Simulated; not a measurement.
# Al3CrN4: from a guess to a relaxed structure, part 2 of 2

Where does this trial cell of Al3CrN4 go when cell and atoms are let free?

DFT PBE, scalar-relativistic, plane waves, PAW.

## Step 4: Full relaxation

The end of the coarse run is made exact in the group found at a tolerance of 0.06 Å and reduced to its primitive cell.

input.yaml reads:

```yaml
crystal:
  lattice:
    - [4.1051339765, 0.0, 0.0]
    - [0.0, 4.1051339765, 0.0]
    - [0.0, 0.0, 4.1051339765]
  atoms:
    - { symbol: Al, position: [0.0, 0.0, 0.5] }
    - { symbol: Al, position: [0.5, 0.0, 0.0] }
    - { symbol: Al, position: [0.0, 0.5, 0.0] }
    - { symbol: Cr, position: [0.5, 0.5, 0.5], spin: 2.54 }
    - { symbol: "N", position: [0.5, 0.5, 0.0] }
    - { symbol: "N", position: [0.0, 0.5, 0.5] }
    - { symbol: "N", position: [0.5, 0.0, 0.5] }
    - { symbol: "N", position: [0.0, 0.0, 0.0] }
basis:
  ecutwfc: 420
kpoints:
  mp_grid: { grid: [10, 10, 10] }
hamiltonian:
  xc: pbe
scf:
  occupations: { method: gaussian, width: 0.01 }
output:
  forces: true
  stress: true
  eigenvalues: true
  populations: true
magnetization:
  spin_polarized: true
relax:
  adjacent_minimum: "off"
  f_tol: 0.01
  max_steps: 80
  cell: { stress_tol: 0.05 }
```

Launch:

```sh
$ dft run input.yaml --threads 1 --pin off --max-ram 2560MiB --backend cpu --events-out ev --progress --plain --runs-dir out
```

Output:

```text
Warning: RAYON_NUM_THREADS=1 ignored (pool sized by the plan → 1); use --threads N
Engine: dft, aarch64-unknown-linux-gnu
Pseudopotentials: kind: paw
Pseudopotential: Al, paw, valence charge 3, recommended cutoff 420 eV (normal), Al.paw
Pseudopotential: Cr, paw, valence charge 14, recommended cutoff 420 eV (normal), Cr.paw
Pseudopotential: N, paw, valence charge 5, recommended cutoff 420 eV (normal), N.paw
Functional definition: PBE
  parameter kappa = 0.804
  parameter beta = 0.06672455060314922
  exchange = pbe_x(kappa = kappa, mu = beta*pi^2/3)
  correlation = pbe_c(beta = beta)
Crystal: 8 atoms, lattice volume = 69.180 Å³
Basis set: ecut = 420 eV, 1357 PW (Γ), exchange–correlation on 60×60×60 points (8 copies of the dense FFT grid, shifted against one another)
Bands: 31, of which v1, the nominal top of the filled ones, is band 22 counted from 1 (21 counted from 0)
Symmetry: 48 space group operations
Space group: Pm-3m (ITA 221), of the structure as read, at distance tolerance 4.1e-5 Å
Magnetic group: BNS 221.92 (UNI 1594), of the structure as read, at distance tolerance 4.1e-5 Å
k-points: 56 of 1000
Non-local potential: Al, projectors of the file, l = 0: 2, l = 1: 2, l = 2: 1
Non-local potential: Cr, projectors of the file, l = 0: 3, l = 1: 2, l = 2: 3, l = 3: 1
Non-local potential: N, projectors of the file, l = 0: 2, l = 1: 2, l = 2: 1
PAW form: soft (Blöchl's): semilocal exchange-correlation on the pseudo side does not see the compensation charge
PAW one-centre angular grid: Al, 110 points (default); XC on 64 Gauss nodes
PAW one-centre angular grid: Cr, 590 points (default); XC on 64 Gauss nodes
PAW one-centre angular grid: N, 110 points (default); XC on 64 Gauss nodes
Initial density: superposition of atomic densities (chi_scale 0.1, normalization cell, long waves kept (reshape's long-wave potential 0.02 eV rms))
Starting moments: Σ|m| = 2.54 μB on 1 of 8 sites
Initial wavefunctions: pseudopotential atomic-orbital guess
Functional: x = pbe(κ = 0.804, μ = 0.2195149727645171), c = pbe(β = 0.06672455060314922)
SCF iter   1: F=—  HF=-6536.989020 eV  |F-HF|=—  |Δ(HF+E_count)|=         —  Δρ=6.26e-2 (↑6.26e-2 ↓6.04e-2)  dr2=1.03e1  dr2_m=3.32e-1  M=2.772 μB ∫|m|=2.815 μB  β_m=0.30  ethr=3.10e-3  ⟨swp⟩=7.1  Hψ=15389  notcnv=0  defer=2
Mixer restart at iter 1: flushing history
preconditioner: auto → Resta (q_TF=auto, 2.520 Å⁻¹)  ε∞=5.3  [insulator: Δε(μ)=0.026 eV  Ē_g=12.675 eV  σ=0.010 eV  W_gap=0.68  n_scr=18 (ndim 8)  ℏωp=26.4 eV  f_vac=0.000  D(μ)=0.59/eV (n_scr^D=0)  ε∞_Penn≈5.3]
spin=Collinear: Resta preconditioning applied to the charge; magnetization (m = ρ↑ − ρ↓) channel mixes plain (no charge-response kernel on spin).
SCF iter   2: F=—  HF=-6534.840799 eV  |F-HF|=—  |Δ(HF+E_count)|=    2.15e0  Δρ=3.88e-2 (↑3.88e-2 ↓3.32e-2)  dr2=2.76e0  dr2_m=2.56e-1  M=2.856 μB ∫|m|=2.906 μB  β_m=0.46  ethr=3.10e-3  ⟨swp⟩=2.5  Hψ=6901  notcnv=0  defer=402
SCF iter   3: F=—  HF=-6534.044620 eV  |F-HF|=—  |Δ(HF+E_count)|=   7.96e-1  Δρ=1.55e-2 (↑1.55e-2 ↓1.46e-2)  dr2=2.54e-1  dr2_m=5.45e-2  M=2.958 μB ∫|m|=3.019 μB  β_m=0.62  ethr=3.10e-3  ⟨swp⟩=2.2  Hψ=6294  notcnv=0  defer=391
SCF iter   4: F=—  HF=-6534.009188 eV  |F-HF|=—  |Δ(HF+E_count)|=         —  Δρ=6.29e-3 (↑6.29e-3 ↓3.38e-3)  dr2=2.55e-2  dr2_m=9.06e-3  M=3.000 μB ∫|m|=3.091 μB  β_m=0.62  ethr=5.90e-4  ⟨swp⟩=2.4  Hψ=5239  notcnv=0  defer=391
Mixer restart at iter 4: flushing history
SCF iter   5: F=—  HF=-6534.002605 eV  |F-HF|=—  |Δ(HF+E_count)|=   6.58e-3  Δρ=2.47e-3 (↑1.49e-3 ↓2.47e-3)  dr2=7.42e-3  dr2_m=5.82e-4  M=3.000 μB ∫|m|=3.093 μB  β_m=0.66  ethr=5.93e-5  ⟨swp⟩=2.4  Hψ=6572  notcnv=0  defer=391
SCF iter   6: F=—  HF=-6534.002028 eV  |F-HF|=—  |Δ(HF+E_count)|=   5.77e-4  Δρ=1.53e-3 (↑1.53e-3 ↓8.69e-4)  dr2=1.87e-3  dr2_m=4.10e-4  M=3.000 μB ∫|m|=3.097 μB  β_m=0.73  ethr=1.72e-5  ⟨swp⟩=2.0  Hψ=6832  notcnv=0  defer=392
SCF iter   7: F=—  HF=-6534.001458 eV  |F-HF|=—  |Δ(HF+E_count)|=   5.70e-4  Δρ=1.48e-4 (↑1.48e-4 ↓1.25e-4)  dr2=3.84e-5  dr2_m=2.98e-6  M=3.000 μB ∫|m|=3.099 μB  β_m=0.80  ethr=4.34e-6  ⟨swp⟩=2.8  Hψ=6261  notcnv=0  defer=392
SCF iter   8: F=—  HF=-6534.001560 eV  |F-HF|=—  |Δ(HF+E_count)|=   1.02e-4  Δρ=5.57e-5 (↑5.57e-5 ↓2.78e-5)  dr2=2.94e-6  dr2_m=3.63e-7  M=3.000 μB ∫|m|=3.099 μB  β_m=0.78  ethr=8.94e-8  ⟨swp⟩=2.1  Hψ=5557  notcnv=0  defer=392
SCF iter   9: F=—  HF=-6534.001559 eV  |F-HF|=—  |Δ(HF+E_count)|=   9.20e-7  Δρ=1.59e-5 (↑1.59e-5 ↓9.14e-6)  dr2=3.28e-7  dr2_m=1.54e-8  M=3.000 μB ∫|m|=3.099 μB  β_m=0.89  ethr=6.84e-9  ⟨swp⟩=2.6  Hψ=5799  notcnv=0  defer=392
SCF iter  10: F=—  HF=-6534.001560 eV  |F-HF|=—  |Δ(HF+E_count)|=   1.58e-7  Δρ=2.51e-6 (↑2.51e-6 ↓2.30e-6)  dr2=1.65e-8  dr2_m=3.86e-10  M=3.000 μB ∫|m|=3.099 μB  β_m=0.95  ethr=7.62e-10  ⟨swp⟩=2.6  Hψ=5557  notcnv=0  defer=392
SCF iter  11: F=-6534.001560 eV  HF=-6534.001560 eV  |F-HF|=1.81e-9  |Δ(HF+E_count)|=   2.17e-9  Δρ=9.44e-7 (↑9.14e-7 ↓9.44e-7)  dr2=2.24e-9  dr2_m=1.60e-11  M=3.000 μB ∫|m|=3.099 μB  ethr=3.84e-11  ⟨swp⟩=8.8  Hψ=14423  notcnv=0
SCF 1 converged in 11 iterations: F = -6534.001560 eV  dr2 = 2.24e-9
relax step   1: F+E_penalty+E_count = -6534.00155965 eV  Δ(F+E_penalty+E_count) = +0.000e0 eV  max|allowed force component| = 1.560e-29 eV/Å  Δτ_max = 0.0000 Å  P = +0.053 GPa  Ω = 69.180 Å³  (11 SCF iters, dr2 threshold 1.00e-7 eV, accepted)
Crystal: 8 atoms, lattice volume = 69.188 Å³
Initial density: handed on by an earlier stage of this run
Starting moments: Σ|m| = 2.54 μB on 1 of 8 sites; this step starts from the density that it was given
Initial wavefunctions: those handed on with the density
iter 1 solved again at ethr=1.30e-9 eV; its pass at ethr=3.10e-3 eV (dr2=5.61e-7 eV) is discarded
SCF iter   1: F=—  HF=-6534.001535 eV  |F-HF|=—  |Δ(HF+E_count)|=         —  Δρ=1.64e-5 (↑1.64e-5 ↓1.23e-5)  dr2=5.93e-7  dr2_m=9.70e-9  M=3.000 μB ∫|m|=3.100 μB  β_m=0.65  ethr=1.30e-9  ⟨swp⟩=1.0  Hψ=13629  notcnv=0
preconditioner: auto → Resta (q_TF=auto, 2.520 Å⁻¹)  ε∞=5.7  [insulator: Δε(μ)=0.173 eV  Ē_g=12.194 eV  σ=0.010 eV  W_gap=1.00  n_scr=18 (ndim 8)  ℏωp=26.4 eV  f_vac=0.000  D(μ)=0.00/eV (n_scr^D=0)  ε∞_Penn≈5.7]
spin=Collinear: Resta preconditioning applied to the charge; magnetization (m = ρ↑ − ρ↓) channel mixes plain (no charge-response kernel on spin).
SCF iter   2: F=—  HF=-6534.001535 eV  |F-HF|=—  |Δ(HF+E_count)|=   2.25e-7  Δρ=5.69e-6 (↑5.69e-6 ↓4.68e-6)  dr2=3.31e-8  dr2_m=8.59e-10  M=3.000 μB ∫|m|=3.100 μB  β_m=0.43  ethr=1.30e-9  ⟨swp⟩=2.1  Hψ=5183  notcnv=0
SCF iter   3: F=—  HF=-6534.001535 eV  |F-HF|=—  |Δ(HF+E_count)|=   3.13e-8  Δρ=2.37e-6 (↑2.17e-6 ↓2.37e-6)  dr2=6.08e-9  dr2_m=2.69e-10  M=3.000 μB ∫|m|=3.100 μB  β_m=0.68  ethr=7.69e-11  ⟨swp⟩=2.0  Hψ=5676  notcnv=0
SCF iter   4: F=—  HF=-6534.001535 eV  |F-HF|=—  |Δ(HF+E_count)|=   4.68e-8  Δρ=1.64e-6 (↑1.15e-6 ↓1.64e-6)  dr2=6.25e-9  dr2_m=7.73e-11  M=3.000 μB ∫|m|=3.100 μB  β_m=0.84  ethr=1.41e-11  ⟨swp⟩=2.0  Hψ=5677  notcnv=0
SCF iter   5: F=-6534.001535 eV  HF=-6534.001535 eV  |F-HF|=5.45e-9  |Δ(HF+E_count)|=   1.63e-8  Δρ=1.57e-6 (↑9.76e-7 ↓1.57e-6)  dr2=6.29e-9  dr2_m=1.71e-10  M=3.000 μB ∫|m|=3.100 μB  ethr=1.41e-11  ⟨swp⟩=2.1  Hψ=10147  notcnv=0
SCF 2 converged in 5 iterations: F = -6534.001535 eV  dr2 = 6.29e-9
relax step   2: F+E_penalty+E_count = -6534.00153521 eV  Δ(F+E_penalty+E_count) = +2.444e-5 eV  max|allowed force component| = 1.181e-29 eV/Å  Δτ_max = 0.0000 Å  P = +0.024 GPa  Ω = 69.188 Å³  energy of the carried Pulay correction = -2.624e-5 eV  (5 SCF iters, dr2 threshold 6.90e-9 eV, accepted)
Initial wavefunctions: pseudopotential atomic-orbital guess (no wavefunctions were taken with the density)
iter 1 solved again at ethr=3.81e-8 eV; its pass at ethr=3.10e-3 eV (dr2=1.64e-5 eV) is discarded
SCF iter   1: F=—  HF=-6534.001688 eV  |F-HF|=—  |Δ(HF+E_count)|=         —  Δρ=2.19e-6 (↑2.19e-6 ↓2.01e-6)  dr2=2.49e-9  dr2_m=2.27e-10  M=3.000 μB ∫|m|=3.100 μB  β_m=0.65  ethr=3.81e-8  ⟨swp⟩=3.2  Hψ=26820  notcnv=0
spin=Collinear: Resta preconditioning applied to the charge; magnetization (m = ρ↑ − ρ↓) channel mixes plain (no charge-response kernel on spin).
SCF iter   2: F=—  HF=-6534.001687 eV  |F-HF|=—  |Δ(HF+E_count)|=   8.33e-7  Δρ=7.62e-7 (↑7.24e-7 ↓7.62e-7)  dr2=6.83e-10  dr2_m=1.39e-11  M=3.000 μB ∫|m|=3.100 μB  β_m=0.53  ethr=5.80e-12  ⟨swp⟩=2.1  Hψ=5905  notcnv=0
SCF iter   3: F=—  HF=-6534.001687 eV  |F-HF|=—  |Δ(HF+E_count)|=  8.80e-10  Δρ=4.42e-7 (↑4.16e-7 ↓4.42e-7)  dr2=2.84e-10  dr2_m=1.63e-11  M=3.000 μB ∫|m|=3.100 μB  β_m=0.76  ethr=1.59e-12  ⟨swp⟩=2.5  Hψ=5734  notcnv=0
SCF iter   4: F=—  HF=-6534.001687 eV  |F-HF|=—  |Δ(HF+E_count)|=  4.42e-10  Δρ=1.28e-7 (↑9.86e-8 ↓1.28e-7)  dr2=4.83e-11  dr2_m=5.52e-13  M=3.000 μB ∫|m|=3.100 μB  β_m=0.88  ethr=1.00e-12  ⟨swp⟩=2.1  Hψ=5451  notcnv=0
SCF iter   5: F=—  HF=-6534.001687 eV  |F-HF|=—  |Δ(HF+E_count)|=  4.55e-12  Δρ=2.10e-7 (↑2.10e-7 ↓1.66e-7)  dr2=9.59e-11  dr2_m=5.52e-13  M=3.000 μB ∫|m|=3.100 μB  β_m=0.76  ethr=1.00e-12  ⟨swp⟩=1.5  Hψ=3765  notcnv=0
SCF iter   6: F=-6534.001687 eV  HF=-6534.001687 eV  |F-HF|=2.36e-11  |Δ(HF+E_count)|=  1.00e-11  Δρ=9.61e-8 (↑9.61e-8 ↓8.73e-8)  dr2=2.64e-11  dr2_m=6.40e-14  M=3.000 μB ∫|m|=3.100 μB  ethr=1.00e-12  ⟨swp⟩=2.0  Hψ=9240  notcnv=0
SCF 3 converged in 6 iterations: F = -6534.001687 eV  dr2 = 2.64e-11
relax step   3: F+E_penalty+E_count = -6534.00168732 eV  Δ(F+E_penalty+E_count) = -1.521e-4 eV  max|allowed force component| = 1.016e-29 eV/Å  Δτ_max = 0.0000 Å  P = +0.025 GPa  Ω = 69.188 Å³  stress off target by 2.52e-2 GPa  SCF on the basis re-selected at this cell (its energy is not comparable with the rows above)  (6 SCF iters)
basis re-selected at this cell: Δ(F+E_penalty+E_count) = -1.521e-4 eV, ΔP = +0.001 GPa vs the last step (what re-selecting the basis moved, of the pressure what is left beyond the Pulay correction that the steps carried, after the strain that the cell walked since its last selection, with what the two solves' SCF thresholds leave and, on support functions, any second-order correction that the steps lacked; it is no measure of the basis error at this ecutwfc). This SCF's stress stands 2.52e-2 GPa from its target on what of the cell is left free (relax.cell.stress_tol is 5.00e-2 GPa) and its largest allowed force component is 1.02e-29 eV/Å (relax.f_tol is 1.00e-2 eV/Å): within both
SCF converged after 6 iterations
Magnetization: 3.0000 μB (23.0000 up, 20.0000 down)
Absolute magnetization: 3.1030 μB (∫|ρ↑−ρ↓|, with the PAW one-centre terms)
Spin contamination: 0.0175 ħ² per cell (⟨S²⟩ above its minimum at these occupations)
Per-site moments (μB) at R_I (Å): [(0.009202342999011499, 0.846714600059861), (0.009202342999011355, 0.846714600059861), (0.009202342999011117, 0.846714600059861), (2.323762214615228, 0.846714600059861), (0.030168802261804482, 0.846714600059861), (0.03016880226180487, 0.846714600059861), (0.030168802261804854, 0.846714600059861), (0.010780868874252468, 0.846714600059861)]
Free energy (F): -6534.001687 eV
Harris-Foulkes:  -6534.001687 eV  (|F-HF|=2.36e-11)
Internal energy: -6534.001687 eV  (E = F + TS)
E sigma→0 (E₀):  -6534.001687 eV
Fermi energy:    13.497184 eV
--- Per-component energies (eV) ---
  E_band       = -72.843769
  E_kinetic    = 957.551883
  E_local      = -2589.227807  (includes V_loc(G=0)·N_el)
  E_nonlocal   = 288.858270
  E_hartree    = 1090.075388
  E_xc         = -507.775517
  E_vxc        = -582.300913  (∫ρ·V_xc dr)
  E_paw        = -3107.552572  (= ΣΔE_a)
  E_vpaw       = -327.876432  (= ΣTr[D̂ρ^β])
  E_aug_tail   = 0.000690  (compensation charges beyond the density's cutoff)
  E_ewald      = -2665.932022
  E_smearing   = -0.000000  (= −TS)
  E_closure    = -0.000000  (closes the sum)
  Σ components = -6534.001687   (vs F -6534.001687, Δ=0.00e0)
--- Forces (eV/Å), atoms counted from 1 ---
  atom   1  Al    -0.00000000     0.00000000    -0.00000000
  atom   2  Al     0.00000000    -0.00000000     0.00000000
  atom   3  Al     0.00000000    -0.00000000    -0.00000000
  atom   4  Cr     0.00000000     0.00000000    -0.00000000
  atom   5  N     -0.00000000    -0.00000000    -0.00000000
  atom   6  N      0.00000000    -0.00000000     0.00000000
  atom   7  N      0.00000000     0.00000000    -0.00000000
  atom   8  N      0.00000000     0.00000000     0.00000000
  max |Σ_I F_I| component: 3.22e-30 eV/Å
--- Stress (GPa, compression-positive) ---
        0.025158      -0.000000      -0.000000
        0.000000       0.025158       0.000000
       -0.000000       0.000000       0.025158
  P = ⅓ Tr σ = 0.0252 GPa (0.252 kbar)
--- Band table (eV; the first three rows and the last of 112) ---
  k-point 0 ↑: bands = ["-59.6789", "-31.0658", "-31.0658", "-31.0658", "-4.9175", "-1.5408", "-1.5408", "-1.0181", "5.3117", "5.3117", "5.3117", "9.1682", "9.1682", "9.1682", "10.0057", "10.0057", "10.0057", "11.0319", "11.0319", "11.0319", "12.0694", "12.0694", "12.0694", "13.7322", "13.7322", "16.2004", "16.2004", "16.8325", "19.2230", "19.2230", "19.2230"]
  k-point 1 ↑: bands = ["-59.6789", "-31.0662", "-31.0658", "-31.0658", "-4.8515", "-1.6034", "-1.5281", "-1.0567", "5.3627", "5.3627", "5.4452", "8.9789", "8.9789", "9.0445", "9.7974", "9.9421", "9.9421", "11.0409", "11.1707", "11.1707", "11.6051", "12.0900", "12.0900", "13.7426", "14.1066", "16.3996", "16.4538", "17.0961", "19.2378", "19.4367", "19.4367"]
  k-point 2 ↑: bands = ["-59.6789", "-31.0673", "-31.0657", "-31.0657", "-4.6564", "-1.8663", "-1.4944", "-1.0691", "5.5130", "5.5130", "5.8142", "8.5112", "8.5112", "8.7455", "9.3018", "9.8933", "9.8933", "10.7296", "11.0646", "11.2579", "11.2579", "12.2695", "12.2695", "13.7625", "14.7269", "16.9455", "17.1437", "17.7590", "19.2794", "20.0265", "20.0265"]
  k-point 55 ↓: bands = ["-56.8737", "-28.3259", "-28.3259", "-28.3259", "-2.0534", "-1.7408", "-1.7408", "-1.7408", "3.8653", "3.8653", "3.8653", "6.1313", "8.7339", "8.7339", "10.7431", "10.7431", "10.7431", "10.9383", "10.9383", "10.9383", "16.1605", "16.1605", "16.1605", "17.8831", "18.3332", "18.3332", "18.3332", "19.0176", "19.0176", "22.6590", "22.6590"]
--- Relaxed structure (2 steps of the walk, 2 accepted, 1 SCFs on fresh bases) ---
  F+E_penalty+E_count = -6534.00168732 eV   max|allowed force component| = 1.016e-29 eV/Å   (the final SCF, on the basis selected at the relaxed cell)
  cell:  # Å, volume = 69.1878 Å³
    - [4.1052829093811445, 0.0, 0.0]
    - [0.0, 4.1052829093811445, 0.0]
    - [-4.012354050806741e-36, 0.0, 4.1052829093811445]
  atoms:
    - { symbol: Al, position: [3.4302029665380334e-40, 1.7896711129762307e-40, 0.5] }
    - { symbol: Al, position: [0.5, -5.369013338928693e-40, 1.491392594146859e-41] }
    - { symbol: Al, position: [1.0588887418442698e-39, 0.5, -1.0439748159028014e-40] }
    - { symbol: Cr, position: [0.5, 0.5, 0.5] }
    - { symbol: N, position: [0.5, 0.5, 3.728481485367148e-40] }
    - { symbol: N, position: [3.4302029665380334e-40, 0.5, 0.5] }
    - { symbol: N, position: [0.5, 1.7896711129762307e-40, 0.5] }
    - { symbol: N, position: [3.4302029665377757e-40, 4.1758992636112054e-40, -4.474177782440577e-41] }
--- Löwdin populations: 8 sites ---
  site symbol       q [e]    m [muB]
     0     Al      1.9712     0.0250
     1     Al      1.9712     0.0250
     2     Al      1.9712     0.0250
     3     Cr     12.9630     2.7764
     4      N      5.9307     0.0393
     5      N      5.9307     0.0393
     6      N      5.9307     0.0393
     7      N      6.0063     0.0111
  spilling = 0.007554 (of n_electrons = 43.000000)
```

Run time: 87 s. Hardware: 1 thread of Arm Neoverse N1, shared host; peak memory 0.48 GiB.

Relaxation path:

| step | energy from step 1 (eV/cell) | largest force component (eV/Å) | pressure (GPa) | volume (Å³) |
| --- | --- | --- | --- | --- |
| 1 | 0.0000 | 0.0000 | 0.05 | 69.18 |
| 2 | 0.0000 | 0.0000 | 0.02 | 69.19 |
| 3 | -0.0001 | 0.0000 | 0.03 | 69.19 |

Step 1 is the start. Step 3 repeats the geometry before it on a plane-wave basis chosen anew for that cell, so its energy need not be comparable with the rows above.

|  | before | after | change |
| --- | --- | --- | --- |
| a (Å) | 4.105 | 4.105 | 0.0 % |
| b (Å) | 4.105 | 4.105 | 0.0 % |
| c (Å) | 4.105 | 4.105 | 0.0 % |
| volume (Å³/atom) | 8.65 | 8.65 | 0.0 % |
| shortest distance (Å) | 2.053 | 2.053 | 0.0 % |
| space group (0.01 Å) | Pm-3m | Pm-3m | same |

The run keeps the 48 symmetry operations of the start, so it could not have lowered the symmetry.

Per atom:

```tsv
atom	moment in the atom's sphere (μB)	Löwdin electrons
Al1	0.01	1.97
Al2	0.01	1.97
Al3	0.01	1.97
Cr4	2.32	12.96
N5	0.03	5.93
N6	0.03	5.93
N7	0.03	5.93
N8	0.01	6.01
```

The Löwdin counts miss 0.32 of the 43 electrons, which the atomic orbitals do not span, so they are no charges.

## Step 5: Results

The summary covers parts 1 to 2. Changes of volume or cell count from the first structure of part 1.

| quantity | value |
| --- | --- |
| symmetry at the end (tolerance 0.02 Å) | space group Pm-3m (No. 221) |
| conventional cell | a = 4.105 Å, b = 4.105 Å, c = 4.105 Å, α = 90.00°, β = 90.00°, γ = 90.00° |
| volume | 8.65 Å³/atom |
| energy over the elements (uncorrected; H, N, O, F and Cl as molecules) | -0.96 eV/atom |
| gap on the mesh | 0.17 eV |
| total moment | 3.00 μB/cell |

The space group Pm-3m (No. 221) is kept, and the volume per atom shrinks by 30.6 % from the first guess. A negative formation energy is needed for stability but isn't enough; other structures and compounds were not set against it here. No finished test with a distortion of lower symmetry is shown, so the end may be a saddle point. Other magnetic orders were not searched.
